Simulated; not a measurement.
# C₈H₁₈F₂Ge: one molecule under many settings, part 2 of 2

Gaussian basis; the settings change from run to run. The steps go on from the part before.

### 6 B3LYP/STO-3G

Set apart from the defaults: relativity set to none.

Contents of in.yaml:

```yaml
crystal:
  periodic: [false, false, false]
  atoms:
    - {symbol: C, position_ang: [-1.057913, -0.538478, -2.025286]}
    - {symbol: C, position_ang: [-1.140916, 0.697766, -1.135683]}
    - {symbol: C, position_ang: [-1.174478, 1.961937, -1.990680]}
    - {symbol: C, position_ang: [-2.380169, 0.635316, -0.247413]}
    - {symbol: Ge, position_ang: [0.460128, 0.808458, 0.000674]}
    - {symbol: F, position_ang: [0.215187, 2.196590, 1.032028]}
    - {symbol: F, position_ang: [1.780652, 1.301535, -1.030684]}
    - {symbol: C, position_ang: [1.176672, -0.627508, 1.137085]}
    - {symbol: C, position_ang: [2.284168, -0.015552, 1.991039]}
    - {symbol: C, position_ang: [0.069475, -1.182045, 2.027708]}
    - {symbol: C, position_ang: [1.750194, -1.727857, 0.248859]}
    - {symbol: H, position_ang: [-1.922941, -0.564950, -2.698110]}
    - {symbol: H, position_ang: [-0.158413, -0.536387, -2.646430]}
    - {symbol: H, position_ang: [-1.070146, -1.464723, -1.444339]}
    - {symbol: H, position_ang: [-2.062976, 1.942249, -2.632753]}
    - {symbol: H, position_ang: [-1.226334, 2.863571, -1.375845]}
    - {symbol: H, position_ang: [-0.294922, 2.040690, -2.632934]}
    - {symbol: H, position_ang: [-2.405944, -0.269580, 0.365266]}
    - {symbol: H, position_ang: [-3.278965, 0.631071, -0.874989]}
    - {symbol: H, position_ang: [-2.443510, 1.498688, 0.418865]}
    - {symbol: H, position_ang: [2.717902, -0.791286, 2.633059]}
    - {symbol: H, position_ang: [3.087271, 0.396400, 1.375432]}
    - {symbol: H, position_ang: [1.906849, 0.782848, 2.633305]}
    - {symbol: H, position_ang: [-0.384040, -0.405256, 2.648871]}
    - {symbol: H, position_ang: [0.485435, -1.940972, 2.700518]}
    - {symbol: H, position_ang: [-0.723294, -1.662131, 1.447516]}
    - {symbol: H, position_ang: [2.526177, -1.345225, -0.418083]}
    - {symbol: H, position_ang: [2.202415, -2.504622, 0.876425]}
    - {symbol: H, position_ang: [0.982733, -2.208845, -0.363121]}
basis:
  gaussian: {orbitals: STO-3G}
hamiltonian: {xc: {name: B3LYP}, pseudopotentials: {relativity: none}}
output: {forces: true}
```

Launch:

```bash
> dft run in.yaml --threads 11 --pin off --events-out ev --progress --plain --max-ram 174080MiB --backend cpu
```

What it wrote, cut to the lines that bear on the results:

```text
Functional definition: B3LYP
  name "B3LYP"
  cite "Stephens, Devlin, Chabalowski & Frisch, J. Phys. Chem. 98, 11623 (1994) doi:10.1021/j100096a001"
  cite "Becke, Phys. Rev. A 38, 3098 (1988) doi:10.1103/PhysRevA.38.3098"
  cite "Lee, Yang & Parr, Phys. Rev. B 37, 785 (1988) doi:10.1103/PhysRevB.37.785"
  cite "Vosko, Wilk & Nusair, Can. J. Phys. 58, 1200 (1980) doi:10.1139/p80-159"
[...]
1166 factors; integrals over basis functions are off by at most 3.7e-5 eV
[...]
mean field -69710.27505418 eV, -2561.8053569198 hartree, gradient 1.3e-5 eV, S^2 0.000000; 0 other end points of the search recorded, 0 dependent functions left out
[...]
reference -69710.27533648 eV, -2561.8053672940 hartree; 58, 58 occupied and 28, 28 virtual orbitals, 1166 factors
Total energy: -69710.27533648 eV, -2561.8053672940 hartree
[...]
Atom 19 at    -2.443510     1.498688     0.418865 Å, force     0.009058     0.295505     0.213008 eV/Å
Atom 20 at     2.717902    -0.791286     2.633059 Å, force     0.185286    -0.090494     0.217693 eV/Å
Atom 21 at     3.087271     0.396400     1.375432 Å, force     0.255195     0.122515    -0.220884 eV/Å
Atom 22 at     1.906849     0.782848     2.633305 Å, force    -0.164274     0.274246     0.210900 eV/Å
Atom 23 at    -0.384040    -0.405256     2.648871 Å, force    -0.120951     0.257566     0.168661 eV/Å
Atom 24 at     0.485435    -1.940972     2.700518 Å, force     0.014213    -0.215905     0.231252 eV/Å
Atom 25 at    -0.723294    -1.662131     1.447516 Å, force    -0.209397    -0.097667    -0.196856 eV/Å
Atom 26 at     2.526177    -1.345225    -0.418083 Å, force     0.249758     0.157285    -0.213047 eV/Å
Atom 27 at     2.202415    -2.504622     0.876425 Å, force     0.166572    -0.257190     0.064228 eV/Å
Atom 28 at     0.982733    -2.208845    -0.363121 Å, force    -0.248611    -0.090308    -0.161959 eV/Å
Dipole moment:    -0.128940    -0.225601    -0.000001 e Å
```

It took 1.4 s on 11 threads of AMD EPYC 7R13, shared host; peak memory 0.34 GiB.

Largest force 2.805 eV/Å, dipole 1.25 D.

### 7 BHLYP/def2-TZVP

Set apart from the defaults: atoms shaken by 0.15 Å, density fitting with def2-universal-jkfit.

Contents of in.yaml:

```yaml
crystal:
  periodic: [false, false, false]
  atoms:
    - {symbol: C, position_ang: [-0.837188, -0.715666, -2.239630]}
    - {symbol: C, position_ang: [-0.852034, 0.680017, -1.083098]}
    - {symbol: C, position_ang: [-1.228493, 1.847483, -2.235046]}
    - {symbol: C, position_ang: [-2.337567, 0.572311, -0.378987]}
    - {symbol: Ge, position_ang: [0.477637, 0.667749, -0.075973]}
    - {symbol: F, position_ang: [-0.073375, 2.164372, 0.973696]}
    - {symbol: F, position_ang: [1.591810, 1.173539, -1.034549]}
    - {symbol: C, position_ang: [0.959123, -0.520982, 1.163876]}
    - {symbol: C, position_ang: [2.499965, 0.041526, 2.106093]}
    - {symbol: C, position_ang: [0.315504, -1.110397, 2.059595]}
    - {symbol: C, position_ang: [1.794459, -1.754744, 0.150101]}
    - {symbol: H, position_ang: [-2.058831, -0.396823, -2.506421]}
    - {symbol: H, position_ang: [-0.224449, -0.469231, -2.659833]}
    - {symbol: H, position_ang: [-1.041456, -1.585263, -1.284921]}
    - {symbol: H, position_ang: [-2.071754, 1.907943, -2.765359]}
    - {symbol: H, position_ang: [-0.985316, 2.995896, -1.361098]}
    - {symbol: H, position_ang: [-0.346345, 1.790865, -2.727565]}
    - {symbol: H, position_ang: [-2.473396, -0.126735, 0.501466]}
    - {symbol: H, position_ang: [-3.267054, 0.633339, -1.062526]}
    - {symbol: H, position_ang: [-2.448757, 1.611892, 0.419852]}
    - {symbol: H, position_ang: [2.442627, -0.514859, 2.652871]}
    - {symbol: H, position_ang: [2.937166, 0.322268, 1.342946]}
    - {symbol: H, position_ang: [2.039207, 0.846663, 2.453144]}
    - {symbol: H, position_ang: [-0.424640, -0.360766, 2.410602]}
    - {symbol: H, position_ang: [0.258128, -2.114531, 2.634908]}
    - {symbol: H, position_ang: [-0.789322, -1.844605, 1.454358]}
    - {symbol: H, position_ang: [2.199593, -1.361804, -0.323019]}
    - {symbol: H, position_ang: [2.066477, -2.473130, 0.903565]}
    - {symbol: H, position_ang: [1.038203, -2.046199, -0.587179]}
basis:
  gaussian: {orbitals: def2-TZVP, fitting: {mean_field: def2-universal-jkfit}}
hamiltonian: {xc: {name: BHLYP}}
```

Launch:

```bash
> dft run in.yaml --threads 11 --pin off --events-out ev --progress --plain --max-ram 174080MiB --backend cuda --devices 0, --max-vram 75GiB
```

What it wrote:

```text
Functional definition: BHLYP
  name "BHLYP"
  cite "Becke, J. Chem. Phys. 98, 1372 (1993) doi:10.1063/1.464304"
  cite "Becke, Phys. Rev. A 38, 3098 (1988) doi:10.1103/PhysRevA.38.3098"
  cite "Lee, Yang & Parr, Phys. Rev. B 37, 785 (1988) doi:10.1103/PhysRevB.37.785"
  parameter a = 0.5
  exchange = (1 - a)*b88_x + a*exact_x
  correlation = lyp_c
1344 factors; integrals over basis functions are off by at most 1.6e0 eV
mean field evaluation 1: about -70493.4815 eV, gradient 1.0e2 eV
mean field evaluation 2: about -70493.0076 eV, gradient 1.0e2 eV
mean field evaluation 4: about -70515.6401 eV, gradient 5.6e0 eV
mean field evaluation 8: about -70515.7065 eV, gradient 4.2e-1 eV
mean field evaluation 16: about -70515.7069 eV, gradient 1.1e-4 eV
mean field -70515.70693228 eV, -2591.4044324986 hartree, gradient 5.2e-5 eV, S^2 0.000000; 0 other end points of the search recorded, 0 dependent functions left out
reference -70515.70719161 eV, -2591.4044420287 hartree; 58, 58 occupied and 408, 408 virtual orbitals, 1344 factors
Total energy: -70515.70719161 eV, -2591.4044420287 hartree
```

Run time: 4.6 s. Hardware: 1 × H100 with 11 threads of AMD EPYC 7R13, shared host; peak host memory 0.97 GiB.

### 8 PBE/def2-TZVP

Contents of in.yaml:

```yaml
crystal:
  periodic: [false, false, false]
  atoms:
    - {symbol: C, position_ang: [-1.057913, -0.538478, -2.025286]}
    - {symbol: C, position_ang: [-1.140916, 0.697766, -1.135683]}
    - {symbol: C, position_ang: [-1.174478, 1.961937, -1.990680]}
    - {symbol: C, position_ang: [-2.380169, 0.635316, -0.247413]}
    - {symbol: Ge, position_ang: [0.460128, 0.808458, 0.000674]}
    - {symbol: F, position_ang: [0.215187, 2.196590, 1.032028]}
    - {symbol: F, position_ang: [1.780652, 1.301535, -1.030684]}
    - {symbol: C, position_ang: [1.176672, -0.627508, 1.137085]}
    - {symbol: C, position_ang: [2.284168, -0.015552, 1.991039]}
    - {symbol: C, position_ang: [0.069475, -1.182045, 2.027708]}
    - {symbol: C, position_ang: [1.750194, -1.727857, 0.248859]}
    - {symbol: H, position_ang: [-1.922941, -0.564950, -2.698110]}
    - {symbol: H, position_ang: [-0.158413, -0.536387, -2.646430]}
    - {symbol: H, position_ang: [-1.070146, -1.464723, -1.444339]}
    - {symbol: H, position_ang: [-2.062976, 1.942249, -2.632753]}
    - {symbol: H, position_ang: [-1.226334, 2.863571, -1.375845]}
    - {symbol: H, position_ang: [-0.294922, 2.040690, -2.632934]}
    - {symbol: H, position_ang: [-2.405944, -0.269580, 0.365266]}
    - {symbol: H, position_ang: [-3.278965, 0.631071, -0.874989]}
    - {symbol: H, position_ang: [-2.443510, 1.498688, 0.418865]}
    - {symbol: H, position_ang: [2.717902, -0.791286, 2.633059]}
    - {symbol: H, position_ang: [3.087271, 0.396400, 1.375432]}
    - {symbol: H, position_ang: [1.906849, 0.782848, 2.633305]}
    - {symbol: H, position_ang: [-0.384040, -0.405256, 2.648871]}
    - {symbol: H, position_ang: [0.485435, -1.940972, 2.700518]}
    - {symbol: H, position_ang: [-0.723294, -1.662131, 1.447516]}
    - {symbol: H, position_ang: [2.526177, -1.345225, -0.418083]}
    - {symbol: H, position_ang: [2.202415, -2.504622, 0.876425]}
    - {symbol: H, position_ang: [0.982733, -2.208845, -0.363121]}
basis:
  gaussian: {orbitals: def2-TZVP}
hamiltonian: {xc: {name: PBE}}
output: {forces: true}
```

Same command.

What it wrote, cut to the lines that bear on the results:

```text
Functional definition: PBE
  name "PBE"
  cite "Perdew, Burke & Ernzerhof, Phys. Rev. Lett. 77, 3865 (1996) doi:10.1103/PhysRevLett.77.3865"
  parent pbe
[...]
2902 factors; their error is unknown
[...]
mean field -70524.53033928 eV, -2591.7286867249 hartree, gradient 7.6e-6 eV, S^2 0.000000; 0 other end points of the search recorded, 0 dependent functions left out
[...]
reference -70524.53039991 eV, -2591.7286889530 hartree; 58, 58 occupied and 408, 408 virtual orbitals, 2902 factors
Total energy: -70524.53039991 eV, -2591.7286889530 hartree
Atom 0 at    -1.057913    -0.538478    -2.025286 Å, force     0.030364    -0.020801    -0.003108 eV/Å
Atom 1 at    -1.140916     0.697766    -1.135683 Å, force    -0.135988     0.004363    -0.101536 eV/Å
Atom 2 at    -1.174478     1.961937    -1.990680 Å, force     0.024524     0.025881     0.001965 eV/Å
[...]
Atom 19 at    -2.443510     1.498688     0.418865 Å, force    -0.032148     0.184063     0.148989 eV/Å
Atom 20 at     2.717902    -0.791286     2.633059 Å, force     0.104237    -0.166810     0.149089 eV/Å
Atom 21 at     3.087271     0.396400     1.375432 Å, force     0.185638     0.092389    -0.118619 eV/Å
Atom 22 at     1.906849     0.782848     2.633305 Å, force    -0.066437     0.176266     0.149183 eV/Å
Atom 23 at    -0.384040    -0.405256     2.648871 Å, force    -0.104923     0.154455     0.147142 eV/Å
Atom 24 at     0.485435    -1.940972     2.700518 Å, force     0.085640    -0.175256     0.158050 eV/Å
Atom 25 at    -0.723294    -1.662131     1.447516 Å, force    -0.179954    -0.113602    -0.105825 eV/Å
Atom 26 at     2.526177    -1.345225    -0.418083 Å, force     0.174773     0.065412    -0.149059 eV/Å
Atom 27 at     2.202415    -2.504622     0.876425 Å, force     0.106493    -0.182285     0.133741 eV/Å
Atom 28 at     0.982733    -2.208845    -0.363121 Å, force    -0.152924    -0.120190    -0.136696 eV/Å
Dipole moment:    -0.317709    -0.555751     0.000013 e Å
```

It took 7 s on 1 × H100 with 11 threads of AMD EPYC 7R13, shared host; peak host memory 1.1 GiB.

Largest force 0.722 eV/Å, dipole 3.07 D.

### 9 wPBEh/cc-pVTZ-DK

Changes to in.yaml since step 8:

```diff
@@ -33,4 +33,4 @@
 basis:
-  gaussian: {orbitals: def2-TZVP}
-hamiltonian: {xc: {name: PBE}}
+  gaussian: {orbitals: cc-pVTZ-DK}
+hamiltonian: {xc: {name: wPBEh}}
 output: {forces: true}
```

Same command.

What it wrote, cut to the lines that bear on the results:

```text
Functional definition: wPBEh
  name "wPBEh"
  cite "Heyd, Scuseria & Ernzerhof, J. Chem. Phys. 118, 8207 (2003) doi:10.1063/1.1564060"
  cite "Krukau, Vydrov, Izmaylov & Scuseria, J. Chem. Phys. 125, 224106 (2006) doi:10.1063/1.2404663"
  cite "Heyd & Scuseria, J. Chem. Phys. 120, 7274 (2004) doi:10.1063/1.1668634"
  cite "Ernzerhof & Perdew, J. Chem. Phys. 109, 3313 (1998) doi:10.1063/1.476928"
  cite "Perdew, Burke & Ernzerhof, Phys. Rev. Lett. 77, 3865 (1996) doi:10.1103/PhysRevLett.77.3865"
  parent pbe
[...]
3182 factors; their error is unknown
184 factors; integrals over basis functions are off by at most 2.1e-7 eV
[...]
mean field -71130.17768613 eV, -2613.9858161992 hartree, gradient 1.3e-5 eV, S^2 0.000000; 0 other end points of the search recorded, 0 dependent functions left out
[...]
Atom 19 at    -2.443510     1.498688     0.418865 Å, force     0.001437    -0.030738    -0.024361 eV/Å
Atom 20 at     2.717902    -0.791286     2.633059 Å, force    -0.013131     0.022775    -0.018780 eV/Å
Atom 21 at     3.087271     0.396400     1.375432 Å, force    -0.027847    -0.014258     0.021059 eV/Å
Atom 22 at     1.906849     0.782848     2.633305 Å, force     0.013796    -0.025917    -0.024325 eV/Å
Atom 23 at    -0.384040    -0.405256     2.648871 Å, force     0.017766    -0.028163    -0.019684 eV/Å
Atom 24 at     0.485435    -1.940972     2.700518 Å, force    -0.009358     0.021790    -0.021714 eV/Å
Atom 25 at    -0.723294    -1.662131     1.447516 Å, force     0.024765     0.012805     0.026120 eV/Å
Atom 26 at     2.526177    -1.345225    -0.418083 Å, force    -0.027308    -0.014408     0.024451 eV/Å
Atom 27 at     2.202415    -2.504622     0.876425 Å, force    -0.014598     0.023823    -0.016583 eV/Å
Atom 28 at     0.982733    -2.208845    -0.363121 Å, force     0.030126     0.011715     0.020653 eV/Å
Dipole moment:    -0.339966    -0.594679     0.000015 e Å
```

It took 6.5 s on 1 × H100 with 11 threads of AMD EPYC 7R13, shared host; peak host memory 1.4 GiB.

Largest force 0.148 eV/Å, dipole 3.29 D.

### 10 wB97X/aug-cc-pVDZ

This run has multiplicity 3, the search for lower states set to full.

Changes to in.yaml since step 9:

```diff
@@ -33,4 +33,6 @@
 basis:
-  gaussian: {orbitals: cc-pVTZ-DK}
-hamiltonian: {xc: {name: wPBEh}}
+  gaussian: {orbitals: aug-cc-pVDZ}
+magnetization: {spin_polarized: true, initial_magnetization: 2}
+hamiltonian: {xc: {name: wB97X}}
+scf: {lower_state_search: full}
 output: {forces: true}
```

The command is unchanged.

What it wrote, cut to the lines that bear on the results:

```text
Functional definition: wB97X
  name "wB97X"
  cite "Chai & Head-Gordon, J. Chem. Phys. 128, 084106 (2008) doi:10.1063/1.2834918"
  cite "Becke, J. Chem. Phys. 107, 8554 (1997) doi:10.1063/1.475007"
[...]
  # The coefficients of nought are those of the uniform gas.
[...]
      + exact_x_lr(omega)
[...]
      + integral(e_c_pw_opposite_spin*poly(b97_u_opposite, 1, cos1, cos2, cos3, cos4))
4240 factors; integrals over basis functions are off by at most 4.9e-4 eV
1635 factors; integrals over basis functions are off by at most 1.8e-6 eV
[...]
mean field -70537.19439560 eV, -2592.1940822106 hartree, gradient 2.3e-5 eV, S^2 2.007103; 10 other end points of the search recorded, 0 dependent functions left out
[...]
reference -70537.19432668 eV, -2592.1940796780 hartree; 59, 57 occupied and 369, 371 virtual orbitals, 4240 factors
Total energy: -70537.19432668 eV, -2592.1940796780 hartree
[...]
Atom 19 at    -2.443510     1.498688     0.418865 Å, force    -0.005727     0.205434     0.168137 eV/Å
Atom 20 at     2.717902    -0.791286     2.633059 Å, force     0.009133    -0.163834     0.054299 eV/Å
Atom 21 at     3.087271     0.396400     1.375432 Å, force     0.206172     0.095370    -0.138904 eV/Å
Atom 22 at     1.906849     0.782848     2.633305 Å, force    -0.086227     0.182413     0.166660 eV/Å
Atom 23 at    -0.384040    -0.405256     2.648871 Å, force    -0.120296     0.219240     0.127787 eV/Å
Atom 24 at     0.485435    -1.940972     2.700518 Å, force     0.169704    -0.065870     0.017213 eV/Å
Atom 25 at    -0.723294    -1.662131     1.447516 Å, force    -0.181506    -0.079552    -0.179847 eV/Å
Atom 26 at     2.526177    -1.345225    -0.418083 Å, force     0.179612     0.099112    -0.168323 eV/Å
Atom 27 at     2.202415    -2.504622     0.876425 Å, force     0.002577    -0.028717     0.173554 eV/Å
Atom 28 at     0.982733    -2.208845    -0.363121 Å, force    -0.205863    -0.069007    -0.147262 eV/Å
Dipole moment:    -0.389851    -0.681234     0.000193 e Å
```

Wall time 27 s (1 × H100 with 11 threads of AMD EPYC 7R13, shared host); peak host memory 1.6 GiB.

Largest force 6.709 eV/Å, dipole 3.77 D, ⟨S²⟩ 2.007.

### 11 The runs in one table

```tsv
level	charge	multiplicity	geometry	functions	energy (eV)	time
B3LYP/cc-pVTZ-DK	0	1	relaxed	595	-71154.959	4.8 s
r2SCAN/def2-SVP	0	1	shaken	262	-70518.463	3.7 s
revPBE0/def2-SVP	0	1	shaken	262	-70509.046	6 s
revPBE0/aug-cc-pVTZ	0	1	shaken	933	-70540.480	9.5 s
B3LYP/STO-3G	0	1	relaxed	86	-69710.275	1.4 s
BHLYP/def2-TZVP	0	1	shaken	466	-70515.707	4.6 s
PBE/def2-TZVP	0	1	relaxed	466	-70524.530	7 s
wPBEh/cc-pVTZ-DK	0	1	relaxed	595	-71130.178	6.5 s
wB97X/aug-cc-pVDZ	0	3	relaxed	428	-70537.194	27 s
```

### 12 Summary of results

The summary covers parts 1 to 2.

| quantity | value |
| --- | --- |
| runs | 9 |
| quickest | B3LYP/STO-3G, 1.4 s |
| slowest | wB97X/aug-cc-pVDZ, 27 s |
| spread of total energies, same state and geometry | 1444.7 eV |
| dipole, same state and geometry | 1.25 to 3.29 D |

wB97X/aug-cc-pVDZ took 19 times as long as B3LYP/STO-3G. The jobs differ in tasks and options as well as level. Total energies at one charge and spin differ by 1445 eV between levels, so only differences within one level mean anything. Some of these runs are scalar-relativistic and others not, which shifts the totals of all-electron atoms past neon by eV; core potentials, where a basis has them, take the core out of the total altogether. At the PBE0-D4/def2-TZVP geometry and in the same state, runs without warnings or point charges leave forces up to 2.81 eV/Å (B3LYP/STO-3G), against 22.9 eV/Å where the atoms were moved. At that geometry and state the dipole changes by 164 % between the lowest and highest value.
